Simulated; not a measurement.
# TiO: tests of the settings

The task, for TiO: sweep the SCF method.

Program: an electronic-structure code. Level of theory: DFT PBEsol, scalar-relativistic, plane waves, PAW. These are calculated values, not measurements.

3 further runs of the same task are left out: 1 for a known fault of the program, 1 that didn't finish, 1 set aside as unsound or not needed. Runs told in other sessions of the task aren't counted.

## 1. Starting point

The structure is hexagonal, space group P-62m (No. 189). The conventional cell has a = 4.989 Å, b = 4.989 Å, c = 2.873 Å, α = 90.00°, β = 90.00°, γ = 120.00°. Ti (site symmetry -6) has 6 O at 2.10 Å in its first shell of neighbours. Around Ti (site symmetry -62m) lie 3 O at 1.97 Å. O (site symmetry m2m) is surrounded by 5 Ti at 1.97 to 2.10 Å.

Coordinates:

```cif
data_structure
_symmetry_space_group_name_H-M 'P-62m'
_symmetry_Int_Tables_number 189
_cell_length_a 4.9891
_cell_length_b 4.9891
_cell_length_c 2.8733
_cell_angle_alpha 90.000
_cell_angle_beta 90.000
_cell_angle_gamma 120.000
_cell_volume 61.94
loop_
_atom_site_label
_atom_site_type_symbol
_atom_site_symmetry_multiplicity
_atom_site_Wyckoff_symbol
_atom_site_fract_x
_atom_site_fract_y
_atom_site_fract_z
_atom_site_occupancy
Ti1 Ti 2 d 0.66667 0.33333 0.50000 1
Ti2 Ti 1 a 0.00000 0.00000 0.00000 1
O1 O 3 f 0.60556 0.60556 0.00000 1
```

Source of the structure: the Materials Project (structure only). It is taken as it stands there.

## 2. The base run, which the others are set against

Contents of input.yaml:

```yaml
crystal:
  lattice:
    - [4.989087772, 0.0, 0.0]
    - [-2.494543886, 4.3206767523, 0.0]
    - [0.0, 0.0, 2.87331344]
  atoms:
    - { symbol: Ti, position: [0.66666667, 0.33333333, 0.5] }
    - { symbol: Ti, position: [0.33333333, 0.66666667, 0.5] }
    - { symbol: Ti, position: [0.0, 0.0, 0.0] }
    - { symbol: O, position: [0.60555924, 0.60555924, 0.0] }
    - { symbol: O, position: [0.39444076, 0.0, 0.0] }
    - { symbol: O, position: [0.0, 0.39444076, 0.0] }
basis:
  ecutwfc: 420
kpoints:
  mp_grid: { grid: [12, 12, 12] }
hamiltonian:
  xc: pbesol
scf:
  occupations: { method: gaussian, width: 0.1 }
output:
  forces: true
  stress: true
  eigenvalues: true
  populations: true
```

Its results, from an earlier run: -1518.8002 eV/atom at zero smearing, pressure -5.76 GPa, largest force 0.030 eV/Å, no gap on the mesh, in 7 SCF cycles and 28 s.

## 3. SCF method: broyden

Changes to input.yaml since step 2:

```diff
@@ -6,4 +6,4 @@
   atoms:
-    - { symbol: Ti, position: [0.66666667, 0.33333333, 0.5] }
-    - { symbol: Ti, position: [0.33333333, 0.66666667, 0.5] }
+    - { symbol: Ti, position: [0.6666666667, 0.3333333333, 0.5] }
+    - { symbol: Ti, position: [0.3333333333, 0.6666666667, 0.5] }
     - { symbol: Ti, position: [0.0, 0.0, 0.0] }
@@ -20,2 +20,6 @@
   occupations: { method: gaussian, width: 0.1 }
+  mixing: { algorithm: broyden }
+  max_iter: 120
+  lower_state_search: "off"
+  initial_density: { chi_scale: 0, normalization: atom }
 output:
@@ -24,2 +28 @@
   eigenvalues: true
-  populations: true
```

Run with:

```console
$ dft run input.yaml --threads 1 --pin off --max-ram 2560MiB --backend cpu --events-out ev --progress --plain --runs-dir out
```

What it wrote, shortened:

```text
Warning: RAYON_NUM_THREADS=1 ignored (pool sized by the plan → 1); use --threads N
[...]
Pseudopotentials: kind: paw
Pseudopotential: Ti, paw, valence charge 12, recommended cutoff 420 eV (normal), Ti.paw
Pseudopotential: O, paw, valence charge 6, recommended cutoff 420 eV (normal), O.paw
Functional definition: PBEsol
[...]
Crystal: 6 atoms, lattice volume = 61.938 Å³
Basis set: ecut = 420 eV, 1251 PW (Γ), exchange–correlation on 72×72×40 points (8 copies of the dense FFT grid, shifted against one another)
Bands: 33, of which v1, the nominal top of the filled ones, is band 27 counted from 1 (26 counted from 0)
Symmetry: 12 space group operations
Space group: P-62m (ITA 189), of the structure as read, at distance tolerance 4.0e-5 Å
k-points: 133 of 1728 (time reversal used)
[...]
SCF iter   1: F=—  HF=-9116.669830 eV  |F-HF|=—  |Δ(HF+E_count)|=         —  Δρ=1.55e-1  dr2=1.57e1  ethr=3.10e-3  ⟨swp⟩=4.1  Hψ=17020  notcnv=0
[...]
SCF iter  12: F=-9112.802763 eV  HF=-9112.802763 eV  |F-HF|=8.88e-10  |Δ(HF+E_count)|=   3.44e-8  Δρ=2.76e-6  dr2=3.16e-9  ethr=1.85e-10  ⟨swp⟩=4.1  Hψ=13963  notcnv=0
[...]
SCF converged after 12 iterations
Stability not checked: this state was not tested for a lower state beside it, because the mixer in use, unlike msr1, does not test its closes by its own steps (another_mixer; see scf.mixing.algorithm and scf.lower_state_search)
Free energy (F): -9112.802763 eV
[...]
E sigma→0 (E₀):  -9112.800918 eV
Entropy (-TS):   -0.003690 eV (-0.615 meV/atom)
Fermi energy:    15.917379 eV
[...]
--- Forces (eV/Å), atoms counted from 1 ---
  atom   1  Ti    -0.00000000     0.00000000     0.00000000
  atom   2  Ti    -0.00000000    -0.00000000     0.00000000
  atom   3  Ti    -0.00000000    -0.00000000     0.00000000
  atom   4  O      0.01481042     0.02565240     0.00000000
  atom   5  O     -0.02962084     0.00000000     0.00000000
  atom   6  O      0.01481042    -0.02565240     0.00000000
[...]
--- Stress (GPa, compression-positive) ---
       -5.101554      -0.000000       0.000000
        0.000000      -5.101554       0.000000
        0.000000       0.000000      -7.078594
  P = ⅓ Tr σ = -5.7606 GPa (-57.606 kbar)
--- Band table (eV; the first three rows and the last of 133) ---
[...]
```

Run time: 38 s. Hardware: 1 thread of Intel Xeon at 2.70GHz, shared host; peak memory 0.47 GiB.

Result: -1518.8002 eV/atom at zero smearing, pressure -5.76 GPa, largest force 0.030 eV/Å and no gap on the mesh.

## 4. SCF method: msr1

Changes to input.yaml since step 3:

```diff
@@ -20,3 +20,3 @@
   occupations: { method: gaussian, width: 0.1 }
-  mixing: { algorithm: broyden }
+  mixing: { algorithm: msr1 }
   max_iter: 120
```

Run with:

```console
$ dft run input.yaml --threads 1 --pin off --max-ram 2560MiB --backend cpu --events-out ev --progress --plain --runs-dir out
```

What it wrote, shortened:

```text
Warning: RAYON_NUM_THREADS=1 ignored (pool sized by the plan → 1); use --threads N
[...]
[... 4 set-up lines as earlier in the session ...]
[...]
Crystal: 6 atoms, lattice volume = 61.938 Å³
Basis set: ecut = 420 eV, 1251 PW (Γ), exchange–correlation on 72×72×40 points (8 copies of the dense FFT grid, shifted against one another)
Bands: 33, of which v1, the nominal top of the filled ones, is band 27 counted from 1 (26 counted from 0)
[... 2 set-up lines as earlier in the session ...]
k-points: 133 of 1728 (time reversal used)
[...]
SCF iter   1: F=—  HF=-9116.669949 eV  |F-HF|=—  |Δ(HF+E_count)|=         —  Δρ=1.55e-1  dr2=1.57e1  ethr=3.10e-3  ⟨swp⟩=4.1  Hψ=17020  notcnv=0
[...]
SCF iter  10: F=-9112.802763 eV  HF=-9112.802763 eV  |F-HF|=1.41e-8  |Δ(HF+E_count)|=   4.63e-8  Δρ=4.00e-6  dr2=1.89e-8  ethr=1.85e-10  ⟨swp⟩=10.4  Hψ=18792  notcnv=0
[...]
SCF converged after 10 iterations
Free energy (F): -9112.802763 eV
[...]
E sigma→0 (E₀):  -9112.800919 eV
Entropy (-TS):   -0.003690 eV (-0.615 meV/atom)
Fermi energy:    15.917378 eV
[...]
--- Forces (eV/Å), atoms counted from 1 ---
  atom   1  Ti     0.00000000     0.00000000     0.00000000
  atom   2  Ti     0.00000000     0.00000000     0.00000000
  atom   3  Ti    -0.00000000    -0.00000000     0.00000000
  atom   4  O      0.01481993     0.02566887     0.00000000
  atom   5  O     -0.02963986     0.00000000     0.00000000
  atom   6  O      0.01481993    -0.02566887     0.00000000
[...]
--- Stress (GPa, compression-positive) ---
       -5.101344      -0.000000       0.000000
       -0.000000      -5.101344       0.000000
        0.000000       0.000000      -7.078834
  P = ⅓ Tr σ = -5.7605 GPa (-57.605 kbar)
--- Band table (eV; the first three rows and the last of 133) ---
[...]
```

It took 27 s on 1 thread of Intel Xeon at 2.70GHz, shared host; peak memory 0.47 GiB.

Result: -1518.8002 eV/atom at zero smearing, pressure -5.76 GPa, largest force 0.030 eV/Å and no gap on the mesh.

## 5. SCF method: direct-min

Changes to input.yaml since step 4:

```diff
@@ -20,6 +20,3 @@
   occupations: { method: gaussian, width: 0.1 }
-  mixing: { algorithm: msr1 }
-  max_iter: 120
-  lower_state_search: "off"
-  initial_density: { chi_scale: 0, normalization: atom }
+  algorithm: direct_min
 output:
```

Run with:

```console
$ dft run input.yaml --threads 1 --pin off --max-ram 2560MiB --backend cpu --events-out ev --progress --plain --runs-dir out
```

What it wrote, shortened:

```text
Warning: RAYON_NUM_THREADS=1 ignored (pool sized by the plan → 1); use --threads N
[...]
[... 4 set-up lines as earlier in the session ...]
[...]
Crystal: 6 atoms, lattice volume = 61.938 Å³
Basis set: ecut = 420 eV, 1251 PW (Γ), exchange–correlation on 72×72×40 points (8 copies of the dense FFT grid, shifted against one another)
Bands: 33, of which v1, the nominal top of the filled ones, is band 27 counted from 1 (26 counted from 0)
[... 2 set-up lines as earlier in the session ...]
k-points: 133 of 1728 (time reversal used)
[...]
SCF converged after 7 iterations
Stability not checked: this state was not tested for a lower state beside it, because a direct minimisation reached the state, and no test of it is asked (direct_minimisation; see scf.lower_state_search)
Free energy (F): -9112.802763 eV
[...]
E sigma→0 (E₀):  -9112.800919 eV
Entropy (-TS):   -0.003690 eV (-0.615 meV/atom)
Fermi energy:    15.917423 eV
[...]
--- Forces (eV/Å), atoms counted from 1 ---
  atom   1  Ti     0.00000000     0.00000000     0.00000000
  atom   2  Ti     0.00000000    -0.00000000     0.00000000
  atom   3  Ti    -0.00000000    -0.00000000     0.00000000
  atom   4  O      0.01479696     0.02562909     0.00000000
  atom   5  O     -0.02959392     0.00000000     0.00000000
  atom   6  O      0.01479696    -0.02562909     0.00000000
[...]
--- Stress (GPa, compression-positive) ---
       -5.101238      -0.000000       0.000000
       -0.000000      -5.101238       0.000000
        0.000000       0.000000      -7.078384
  P = ⅓ Tr σ = -5.7603 GPa (-57.603 kbar)
--- Band table (eV; the first three rows and the last of 133) ---
[...]
```

It took 1.7 min on 1 thread of Intel Xeon at 2.70GHz, shared host; peak memory 0.83 GiB.

This run gives -1518.8002 eV/atom at zero smearing, pressure -5.76 GPa, largest force 0.030 eV/Å and no gap on the mesh.

## 6. SCF method set to davidson

Changes to input.yaml since step 5:

```diff
@@ -20,3 +20,3 @@
   occupations: { method: gaussian, width: 0.1 }
-  algorithm: direct_min
+  eigensolver: { kind: davidson }
 output:
```

Run with:

```console
$ dft run input.yaml --threads 1 --pin off --max-ram 2560MiB --backend cpu --events-out ev --progress --plain --runs-dir out
```

What it wrote, shortened:

```text
Warning: RAYON_NUM_THREADS=1 ignored (pool sized by the plan → 1); use --threads N
[...]
[... 4 set-up lines as earlier in the session ...]
[...]
Crystal: 6 atoms, lattice volume = 61.938 Å³
Basis set: ecut = 420 eV, 1251 PW (Γ), exchange–correlation on 72×72×40 points (8 copies of the dense FFT grid, shifted against one another)
Bands: 33, of which v1, the nominal top of the filled ones, is band 27 counted from 1 (26 counted from 0)
[... 2 set-up lines as earlier in the session ...]
k-points: 133 of 1728 (time reversal used)
[...]
SCF iter   1: F=—  HF=-9112.826560 eV  |F-HF|=—  |Δ(HF+E_count)|=         —  Δρ=1.45e-2  dr2=9.32e-2  ethr=1.77e-3  ⟨swp⟩=5.0  Hψ=17588  notcnv=0
[...]
SCF iter   8: F=-9112.802763 eV  HF=-9112.802763 eV  |F-HF|=1.06e-8  |Δ(HF+E_count)|=   3.40e-8  Δρ=5.14e-6  dr2=1.85e-8  ethr=4.78e-10  ⟨swp⟩=4.7  Hψ=9507  notcnv=0  defer=1
[...]
SCF converged after 8 iterations
Free energy (F): -9112.802763 eV
[...]
E sigma→0 (E₀):  -9112.800918 eV
Entropy (-TS):   -0.003690 eV (-0.615 meV/atom)
Fermi energy:    15.917396 eV
[...]
--- Forces (eV/Å), atoms counted from 1 ---
  atom   1  Ti    -0.00000000     0.00000000     0.00000000
  atom   2  Ti     0.00000000    -0.00000000     0.00000000
  atom   3  Ti    -0.00000000    -0.00000000     0.00000000
  atom   4  O      0.01480043     0.02563509     0.00000000
  atom   5  O     -0.02960085     0.00000000     0.00000000
  atom   6  O      0.01480043    -0.02563509     0.00000000
[...]
--- Stress (GPa, compression-positive) ---
       -5.101665      -0.000000       0.000000
        0.000000      -5.101665       0.000000
        0.000000       0.000000      -7.078733
  P = ⅓ Tr σ = -5.7607 GPa (-57.607 kbar)
--- Band table (eV; the first three rows and the last of 133) ---
[...]
```

Run time: 37 s. Hardware: 1 thread of Intel Xeon at 2.70GHz, shared host; peak memory 0.42 GiB.

Result: -1518.8002 eV/atom at zero smearing, pressure -5.76 GPa, largest force 0.030 eV/Å and no gap on the mesh.

## 7. What the SCF method changes

Broyden and MSR1 are mixers and start from plain atomic densities here; direct minimisation and the Davidson eigensolver start from the program's default start, so the two pairs are not like for like.

```csv
SCF method,converged,SCF cycles,energy above the lowest (meV/atom),CPU time
broyden,yes,12,0.00,38 s
msr1,yes,10,0.00,27 s
direct-min,yes,7,0.00,1.7 min
davidson,yes,8,0.00,37 s
```

Times: CPU seconds on a shared machine, a rough guide.

Residual dr2 (eV) at cycles 1, 3, 5 and 9:

```csv
SCF method,1,3,5,9
broyden,1.6e+01,2.5e-01,4.4e-03,3.3e-06
msr1,1.6e+01,2.5e-01,5.5e-03,2.2e-07
direct-min,9.3e-02,1.2e-02,1.5e-06,done
davidson,9.3e-02,1.6e-03,1.6e-05,done
```

## 8. Outcome

```
                 quantity              value
fewest cycles, SCF method  7 with direct-min
```

What this shows: For the SCF method, the fewest cycles, 7, come with direct-min; the most, 12, with broyden. Cycles differ in cost: the least time, 27 s, goes to msr1, and the two pairs had different starts. The converged energies agree, as they must where the state is the same. Spin polarisation is off in the runs that give these values; a magnetic solution could lie lower.
